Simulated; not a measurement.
**WC: response to strain**

Aim: deform WC (zz strain of +2 %) and compute stress, forces and field gradients with LAPW, PAW and all-electron datasets made for the crystal.

Method: DFT PBEsol, scalar-relativistic.

## 1. The structure to begin with

It takes space group P-6m2 (No. 187, hexagonal). Conventional cell: a = 2.901 Å, b = 2.901 Å, c = 2.829 Å, α = 90.00°, β = 90.00°, γ = 120.00°. W (site symmetry -6m2) is surrounded by 6 C at 2.19 Å. C (site symmetry -6m2) is surrounded by 6 W at 2.19 Å.

Coordinates:

```
W C
1.0
     2.90050    0.00000    0.00000
    -1.45025    2.51191    0.00000
     0.00000    0.00000    2.82900
W C
1 1
Direct
  0.00000 0.00000 0.00000
  0.66667 0.33333 0.50000
```

Atoms are numbered in the order of the input: W1, C2.

## 2. After the deformation

Space group P-6m2 before, P-6m2 after.

## 3. LAPW, all electrons

Input file input.yaml:

```yaml
crystal:
  lattice:
    - [2.900501436, 0.0, 0.0]
    - [-1.450250718, 2.5119079273, 0.0]
    - [0.0, 0.0, 2.88558]
  atoms:
    - { symbol: W, position: [0.0, 0.0, 0.0] }
    - { symbol: C, position: [0.6666666667, 0.3333333333, 0.5] }
kpoints:
  mp_grid: { grid: [14, 14, 13] }
  band_path:
    path:
      - [0.0, 0.0, 0.0]
      - [0.5, 0.0, 0.0]
      - [0.3333333333, 0.3333333333, 0.0]
      - [0.0, 0.0, 0.0]
      - [0.0, 0.0, 0.5]
      - [0.5, 0.0, 0.5]
      - [0.3333333333, 0.3333333333, 0.5]
      - [0.0, 0.0, 0.5]
      - [0.5, 0.0, 0.5]
    npoints: 5
scf:
  occupations: { method: fermi_dirac, width: 0.05 }
hamiltonian:
  xc: pbesol
  pseudopotentials: { kind: all_electron, lapw: { basis_error: 0.0005 } }
output:
  forces: true
  stress: true
  eigenvalues: true
```

Command:

```sh
$ dft run input.yaml --threads 1 --pin off --max-ram 3072MiB --backend cpu --events-out ev --progress --plain --runs-dir out
```

The program printed:

```text
LAPW: plane waves up to 9.690 Å⁻¹, error target 5.0e-4 eV per atom; small_component_spin mean_spin; C in spheres of 0.914 Å, 6 of its electrons in bands, Dirac shells []; W in spheres of 1.296 Å, 44 of its electrons in bands, Dirac shells []
Engine: dft
Pseudopotentials: kind: all_electron
Pseudopotential: W, LAPW, valence charge 44, Koelling and Harmon's equation, gaussian nucleus
Pseudopotential: C, LAPW, valence charge 6, Koelling and Harmon's equation, gaussian nucleus
Functional definition: PBEsol
  exchange = pbesol_x
  correlation = pbesol_c
Crystal: 2 atoms, lattice volume = 21.024 Å³
Basis set: ecut = 357.7345259933948 eV, 315 PW (Γ), exchange–correlation at level 2
Bands: 30, of which v1, the nominal top of the filled ones, is band 25 counted from 1 (24 counted from 0)
Symmetry: 12 space group operations
Space group: P-6m2 (ITA 187), of the structure as read, at distance tolerance 2.8e-5 Å
k-points: 168 of 2548 (time reversal used)
Non-local potential: W, projectors of the file, none
Non-local potential: C, projectors of the file, none
Initial density: superposition of atomic densities (chi_scale 0.1, normalization cell, long waves kept (reshape's long-wave potential 0.00 eV rms))
Initial wavefunctions: plane waves of lowest kinetic energy (no species holds an atomic orbital)
Functional: x = pbesol(κ = 0.804, μ = 0.12345679012345678), c = pbesol(β = 0.046)
iter 1 solved again at ethr=7.49e-3 eV; its pass at ethr=1.00e-1 eV (dr2=3.74e0 eV) is discarded
SCF iter   1: F=—  HF=-440108.510350 eV  |F-HF|=—  |Δ(HF+E_count)|=         —  Δρ=1.21e-1  dr2=3.74e0  ethr=7.49e-3  ⟨swp⟩=2.0  Hψ=31191  notcnv=0
preconditioner: auto → none  [metal: Δε(μ)=0.101 eV  Ē_g=27.426 eV  σ=0.050 eV  W_gap=0.47  n_scr=8 (ndim 8)  ℏωp=44.4 eV  f_vac=0.000  D(μ)=0.13/eV (n_scr^D=0)  sad-step TF]
iter 2 solved again at ethr=2.04e-4 eV; its pass at ethr=7.49e-3 eV (dr2=1.02e-1 eV) is discarded
SCF iter   2: F=—  HF=-440107.095967 eV  |F-HF|=—  |Δ(HF+E_count)|=    1.41e0  Δρ=2.39e-2  dr2=1.02e-1  ethr=2.04e-4  ⟨swp⟩=2.0  Hψ=25994  notcnv=0
SCF iter   3: F=—  HF=-440107.055549 eV  |F-HF|=—  |Δ(HF+E_count)|=         —  Δρ=1.16e-2  dr2=1.34e-2  ethr=2.04e-4  ⟨swp⟩=2.0  Hψ=15509  notcnv=0
the basis was enlarged: its passes take 1.2 MiB over the memory plan, 1 of 1 planned eigensolver slots
SCF iter   4: F=—  HF=-440107.055213 eV  |F-HF|=—  |Δ(HF+E_count)|=   3.36e-4  Δρ=3.71e-3  dr2=1.34e-3  ethr=2.68e-5  ⟨swp⟩=2.8  Hψ=15281  notcnv=0
SCF iter   5: F=—  HF=-440107.051211 eV  |F-HF|=—  |Δ(HF+E_count)|=   4.00e-3  Δρ=1.29e-3  dr2=2.24e-4  ethr=2.67e-6  ⟨swp⟩=2.8  Hψ=15141  notcnv=0
SCF iter   6: F=—  HF=-440107.051163 eV  |F-HF|=—  |Δ(HF+E_count)|=   4.82e-5  Δρ=1.05e-4  dr2=1.46e-6  ethr=4.48e-7  ⟨swp⟩=2.3  Hψ=14793  notcnv=0
SCF iter   7: F=—  HF=-440107.051162 eV  |F-HF|=—  |Δ(HF+E_count)|=   3.77e-7  Δρ=2.49e-5  dr2=9.51e-8  ethr=2.92e-9  ⟨swp⟩=2.9  Hψ=15045  notcnv=0
SCF iter   8: F=-440107.051162 eV  HF=-440107.051162 eV  |F-HF|=2.33e-10  |Δ(HF+E_count)|=   2.74e-9  Δρ=3.29e-6  dr2=8.95e-10  ethr=1.90e-10  ⟨swp⟩=2.8  Hψ=15050  notcnv=0
SCF 1 converged in 8 iterations: F = -440107.051162 eV  dr2 = 8.95e-10
NSCF: frozen V_eff on 41 k-points
SCF converged after 8 iterations
Free energy (F): -440107.051162 eV
Harris-Foulkes:  -440107.051162 eV  (|F-HF|=2.33e-10)
Internal energy: -440107.049094 eV  (E = F + TS)
E sigma→0 (E₀):  -440107.050128 eV
Entropy (-TS):   -0.002069 eV (-1.034 meV/atom)
Fermi energy:    25.118959 eV
--- Per-component energies (eV) ---
  E_band       = -4924.437065
  E_kinetic    = 492721.941006
  E_xc         = -8846.682661
  E_electrostatic = -923982.307438  (all electrons and nuclei)
  E_smearing   = -0.002069  (= −TS)
  E_closure    = 0.000000  (closes the sum)
  E_atoms      = -440084.679543  (free atoms, spherical and without spin; not in F)
  Σ components = -440107.051162   (vs F -440107.051162, Δ=0.00e0)
  Basis errors (estimates in eV, not in F): energy 1.8e-4 per atom: plane waves 1.6e-4 (8.7e-5 summed), levels above the bands 3.8e-102, relativity 1.3e-8, radial functions 2.0e-5, core shells 1.5e-7; eigenvalues (radial functions only) 1.4e-6; not estimated: angular momenta, meshes, grids; target (lapw.basis_error) 5.0e-4; muffin-tin radii C 0.914 Å, W 1.296 Å
--- Forces (eV/Å), atoms counted from 1 ---
  atom   1  W     -0.00000000    -0.00000000     0.00000000
  atom   2  C      0.00000000     0.00000000     0.00000000
  max |Σ_I F_I| component: 1.02e-16 eV/Å
--- Stress (GPa, compression-positive) ---
       -4.052224      -0.000000       0.000000
       -0.000000      -4.052224       0.000000
        0.000000       0.000000     -19.037549
  P = ⅓ Tr σ = -9.0473 GPa (-90.473 kbar)
--- Band table (eV; the first three rows and the last of 168) ---
  k-point 0: bands = ["-392.3072", "-392.3072", "-392.3060", "-238.8449", "-207.6004", "-207.6004", "-207.5940", "-207.5940", "-207.5867", "-48.7659", "-12.8299", "-12.6631", "-12.6631", "-2.9772", "-2.9704", "-2.9704", "-2.9609", "-2.9609", "-2.9529", "-2.9338", "10.8314", "20.8558", "21.9968", "21.9968", "25.0690", "28.2728", "28.2728", "30.6320", "30.6320", "31.6246"]
  k-point 1: bands = ["-392.3072", "-392.3072", "-392.3060", "-238.8449", "-207.6004", "-207.6004", "-207.5940", "-207.5940", "-207.5867", "-48.7640", "-12.8683", "-12.6599", "-12.6599", "-2.9771", "-2.9708", "-2.9708", "-2.9601", "-2.9601", "-2.9544", "-2.9338", "10.9710", "20.7628", "22.0597", "22.0597", "25.0672", "27.8118", "27.8118", "30.9032", "30.9032", "31.7390"]
  k-point 2: bands = ["-392.3072", "-392.3072", "-392.3060", "-238.8449", "-207.6004", "-207.6004", "-207.5940", "-207.5940", "-207.5867", "-48.7588", "-12.9737", "-12.6509", "-12.6509", "-2.9770", "-2.9717", "-2.9717", "-2.9585", "-2.9578", "-2.9578", "-2.9338", "11.3759", "20.4030", "22.2419", "22.2419", "25.2194", "26.9177", "26.9177", "31.1895", "31.1895", "32.0479"]
  k-point 167: bands = ["-392.3072", "-392.3072", "-392.3060", "-238.8449", "-207.6004", "-207.6004", "-207.5940", "-207.5940", "-207.5867", "-48.6675", "-13.2718", "-13.2181", "-13.0892", "-2.9730", "-2.9686", "-2.9674", "-2.9632", "-2.9583", "-2.9558", "-2.9468", "14.3545", "18.1783", "19.8154", "23.3504", "24.4318", "29.4688", "31.4479", "32.4188", "34.0202", "34.6721"]
```

It took 76 s on 1 thread of Arm Neoverse V1, shared host; peak memory 0.54 GiB.

Result: pressure -9.05 GPa; no gap.

## 4. PAW on the default files

Input file input.yaml:

```yaml
crystal:
  lattice:
    - [2.900501436, 0.0, 0.0]
    - [-1.450250718, 2.5119079273, 0.0]
    - [0.0, 0.0, 2.88558]
  atoms:
    - { symbol: W, position: [0.0, 0.0, 0.0] }
    - { symbol: C, position: [0.6666666667, 0.3333333333, 0.5] }
kpoints:
  mp_grid: { grid: [14, 14, 13] }
scf:
  occupations: { method: fermi_dirac, width: 0.05 }
hamiltonian:
  xc: pbesol
  pseudopotentials: { kind: paw }
output:
  forces: true
  stress: true
  eigenvalues: true
  efg: { contact_densities: true }
  write_density: true
  write_potential: true
  elf: true
  volumetric_format: npy
```

Command:

```sh
$ dft run input.yaml --threads 1 --pin off --max-ram 3072MiB --backend cpu --events-out ev --progress --plain --runs-dir out
```

The program printed:

```text
W: output.efg is read without spin–orbit coupling, which moves field gradients at and beside such atoms by some per cent and up to a factor of two; PAW files take it under magnetization.noncollinear and magnetization.spin_orbit
Engine: dft
Pseudopotentials: kind: paw
Pseudopotential: W, paw, valence charge 14, recommended cutoff 420 eV (normal)
Pseudopotential: C, paw, valence charge 4, recommended cutoff 420 eV (normal)
Functional definition: PBEsol
  exchange = pbesol_x
  correlation = pbesol_c
Crystal: 2 atoms, lattice volume = 21.024 Å³
Basis set: ecut = 420 eV, 405 PW (Γ), exchange–correlation on 40×40×40 points (8 copies of the dense FFT grid, shifted against one another)
Bands: 13, of which v1, the nominal top of the filled ones, is band 9 counted from 1 (8 counted from 0)
Symmetry: 12 space group operations
Space group: P-6m2 (ITA 187), of the structure as read, at distance tolerance 2.8e-5 Å
k-points: 168 of 2548 (time reversal used)
Non-local potential: W, projectors of the file, l = 0: 3, l = 1: 2, l = 2: 2, l = 3: 1
Non-local potential: C, projectors of the file, l = 0: 2, l = 1: 2, l = 2: 1
PAW form: soft (Blöchl's): semilocal exchange-correlation on the pseudo side does not see the compensation charge
PAW frozen core: W, regenerated for the run's functional, and the local potential with it (the file was generated under x = pbe(κ = 0.804, μ = 0.2195149727645171), c = pbe(β = 0.06672455060314922))
PAW frozen core: C, regenerated for the run's functional, and the local potential with it (the file was generated under x = pbe(κ = 0.804, μ = 0.2195149727645171), c = pbe(β = 0.06672455060314922))
PAW one-centre angular grid: W, 590 points (default); XC on 64 Gauss nodes
PAW one-centre angular grid: C, 110 points (default); XC on 64 Gauss nodes
Initial density: superposition of atomic densities (neutral atoms: chi_scale 0, normalization atom), corrected by the library's trained network
Initial wavefunctions: pseudopotential atomic-orbital guess
Functional: x = pbesol(κ = 0.804, μ = 0.12345679012345678), c = pbesol(β = 0.046)
SCF iter   1: F=—  HF=-10503.709182 eV  |F-HF|=—  |Δ(HF+E_count)|=         —  Δρ=1.22e-2  dr2=2.79e-2  ethr=1.77e-3  ⟨swp⟩=5.8  Hψ=10929  notcnv=0
preconditioner: auto → none  [metal: Δε(μ)=0.029 eV  Ē_g=9.923 eV  σ=0.050 eV  W_gap=0.14  n_scr=8 (ndim 8)  ℏωp=25.6 eV  f_vac=0.000  D(μ)=0.26/eV (n_scr^D=0)  sad-step TF]
SCF iter   2: F=—  HF=-10503.707510 eV  |F-HF|=—  |Δ(HF+E_count)|=   1.67e-3  Δρ=7.88e-3  dr2=1.34e-2  ethr=1.55e-4  ⟨swp⟩=1.0  Hψ=3529  notcnv=0
SCF iter   3: F=—  HF=-10503.705134 eV  |F-HF|=—  |Δ(HF+E_count)|=   2.38e-3  Δρ=8.97e-4  dr2=9.76e-5  ethr=7.45e-5  ⟨swp⟩=2.0  Hψ=3607  notcnv=0
SCF iter   4: F=—  HF=-10503.705087 eV  |F-HF|=—  |Δ(HF+E_count)|=   4.71e-5  Δρ=2.49e-4  dr2=5.02e-6  ethr=5.42e-7  ⟨swp⟩=2.2  Hψ=3488  notcnv=0
SCF iter   5: F=—  HF=-10503.705088 eV  |F-HF|=—  |Δ(HF+E_count)|=   1.13e-6  Δρ=4.64e-5  dr2=2.38e-7  ethr=2.79e-8  ⟨swp⟩=1.2  Hψ=2478  notcnv=0
SCF iter   6: F=-10503.705088 eV  HF=-10503.705088 eV  |F-HF|=6.55e-9  |Δ(HF+E_count)|=   9.88e-9  Δρ=7.77e-6  dr2=1.05e-8  ethr=5.56e-10  ⟨swp⟩=8.9  Hψ=12730  notcnv=0
SCF 1 converged in 6 iterations: F = -10503.705088 eV  dr2 = 1.05e-8
SCF converged after 6 iterations
Free energy (F): -10503.705088 eV
Harris-Foulkes:  -10503.705088 eV  (|F-HF|=6.55e-9)
Internal energy: -10503.703022 eV  (E = F + TS)
E sigma→0 (E₀):  -10503.704055 eV
Entropy (-TS):   -0.002066 eV (-1.033 meV/atom)
Fermi energy:    20.102753 eV
--- Per-component energies (eV) ---
  E_band       = -65.780060
  E_kinetic    = 540.078218
  E_local      = -675.346082  (includes V_loc(G=0)·N_el)
  E_nonlocal   = 27.920667
  E_hartree    = 237.025047
  E_xc         = -313.975900
  E_vxc        = -299.329491  (∫ρ·V_xc dr)
  E_paw        = -8530.687517  (= ΣΔE_a)
  E_vpaw       = -133.150629  (= ΣTr[D̂ρ^β])
  E_aug_tail   = -0.000052  (compensation charges beyond the density's cutoff)
  E_ewald      = -1788.960295
  E_core_change = 0.242893  (= ΣΔE_core)
  E_smearing   = -0.002066  (= −TS)
  E_closure    = 0.000000  (closes the sum)
  Σ components = -10503.705088   (vs F -10503.705088, Δ=0.00e0)
--- Forces (eV/Å), atoms counted from 1 ---
  atom   1  W     -0.00000000     0.00000000     0.00000000
  atom   2  C      0.00000000     0.00000000     0.00000000
  max |Σ_I F_I| component: 3.33e-16 eV/Å
--- Stress (GPa, compression-positive) ---
       -4.139403      -0.000000       0.000000
        0.000000      -4.139403       0.000000
        0.000000       0.000000     -19.120288
  P = ⅓ Tr σ = -9.1330 GPa (-91.330 kbar)
--- PAW observables at the nuclei: V_zz in 10²¹ V/m², potentials from the cell's mean, atoms counted from 1 ---
  atom   1  W  V_zz =    -9.081610   η = 0.0000   by run symmetry: allowed
            electrostatic potential = -14817.839729 V   contact ρ = 8810895.548072 e/Å³
  atom   2  C  V_zz =    +0.096050   η = 0.0000   by run symmetry: allowed
            electrostatic potential = -431.114762 V   contact ρ = 861.063675 e/Å³
--- Band table (eV; the first three rows and the last of 168) ---
  k-point 0: bands = ["-53.7852", "-17.8430", "-17.6740", "-17.6740", "5.8148", "15.8385", "16.9787", "16.9787", "20.0522", "23.2529", "23.2529", "25.6167", "25.6167"]
  k-point 1: bands = ["-53.7833", "-17.8815", "-17.6708", "-17.6708", "5.9543", "15.7455", "17.0417", "17.0417", "20.0502", "22.7931", "22.7931", "25.8869", "25.8869"]
  k-point 2: bands = ["-53.7780", "-17.9871", "-17.6619", "-17.6619", "6.3590", "15.3858", "17.2238", "17.2238", "20.2020", "21.9004", "21.9004", "26.1725", "26.1725"]
  k-point 167: bands = ["-53.6865", "-18.2850", "-18.2293", "-18.1003", "9.3330", "13.1601", "14.7976", "18.3344", "19.4135", "24.4501", "26.4267", "27.4010", "29.0129"]
```

It took 8.1 s on 1 thread of Arm Neoverse V1, shared host; peak memory 0.39 GiB.

Result: pressure -9.13 GPa; no gap; Vzz W1 -9.08 (η = 0.00), C2 0.10 (η = 0.00) (10²¹ V/m²).

Density in a lattice plane of the grid's cell (edges 2.90 and 2.89 Å, at 0.000 of the third edge), which holds W.

Values in e/Å³, 12 rows by 12 columns:
```
4.76 5.10 4.21 2.07 0.68 0.40 0.35 0.40 0.68 2.07 4.21 5.10
4.73 4.23 2.82 1.29 0.53 0.39 0.36 0.39 0.53 1.29 2.82 4.23
2.52 2.10 1.30 0.68 0.44 0.40 0.39 0.40 0.44 0.68 1.30 2.10
0.80 0.70 0.54 0.45 0.43 0.44 0.45 0.44 0.43 0.45 0.54 0.70
0.41 0.40 0.39 0.41 0.45 0.49 0.51 0.49 0.45 0.41 0.39 0.40
0.35 0.36 0.37 0.40 0.46 0.51 0.54 0.51 0.46 0.40 0.37 0.36
0.41 0.40 0.39 0.41 0.45 0.49 0.51 0.49 0.45 0.41 0.39 0.40
0.80 0.70 0.54 0.45 0.43 0.44 0.45 0.44 0.43 0.45 0.54 0.70
2.52 2.10 1.30 0.68 0.44 0.40 0.39 0.40 0.44 0.68 1.30 2.10
4.73 4.23 2.82 1.29 0.53 0.39 0.36 0.39 0.53 1.29 2.82 4.23
4.76 5.10 4.21 2.07 0.68 0.40 0.35 0.40 0.68 2.07 4.21 5.10
3.53 4.75 4.69 2.47 0.78 0.41 0.35 0.41 0.78 2.47 4.69 4.75
```
Columns run along the first of these edges and rows up along the second, over one cell in 12 and 12 even steps from the bottom left corner. Atoms in the plane (fractional): W at (1.00, 0.00).

ELF in the same plane.

Ten even steps from ' ' (0.00) to '@' (0.74):
```
..::==##%%@@##++------======------++##@@%%##==::
==++##%%@@%%**++------======------++**%%@@%%##++
%%%%%%@@%%##++==::----======----::==++##%%@@%%%%
@@@@@@%%##++----::--==++++++==--::----++##%%@@@@
%%%%##**++--------==++******++==--------++**##%%
++++====--------==++**######**++==--------====++
------::::--==++**####%%%%%%####**++==--::::----
::::::----==++**##%%%%%%%%%%%%%%##**++==----::::
------====++**##%%%%%%%%%%%%%%%%%%##**++====----
========++++**##%%%%%%%%%%%%%%%%%%##**++++======
------====++**##%%%%%%%%%%%%%%%%%%##**++====----
::::::----==++**##%%%%%%%%%%%%%%##**++==----::::
------::::--==++**####%%%%%%####**++==--::::----
++++====--------==++**######**++==--------====++
%%%%##**++--------==++******++==--------++**##%%
@@@@@@%%##++----::--==++++++==--::----++##%%@@@@
%%%%%%@@%%##++==::----======----::==++##%%@@%%%%
==++##%%@@%%**++------======------++**%%@@%%##++
..::==##%%@@##++------======------++##@@%%##==::
  ..--**%%@@%%**------======------**%%@@%%**--..
```
Columns run along the first of these edges and rows up along the second, over one cell in 24 and 20 even steps from the bottom left corner. Atoms in the plane (fractional): W at (1.00, 0.00).

Both are smooth fields of the valence electrons: close to the nuclei they are not physical.

Maxima of ELF outside the ion cores: 0.81 beside C, off the lines to its neighbours, 0.7 Å from C; 0.67 between the atoms, 1.7 Å from W.

[end of part 1 of 2]
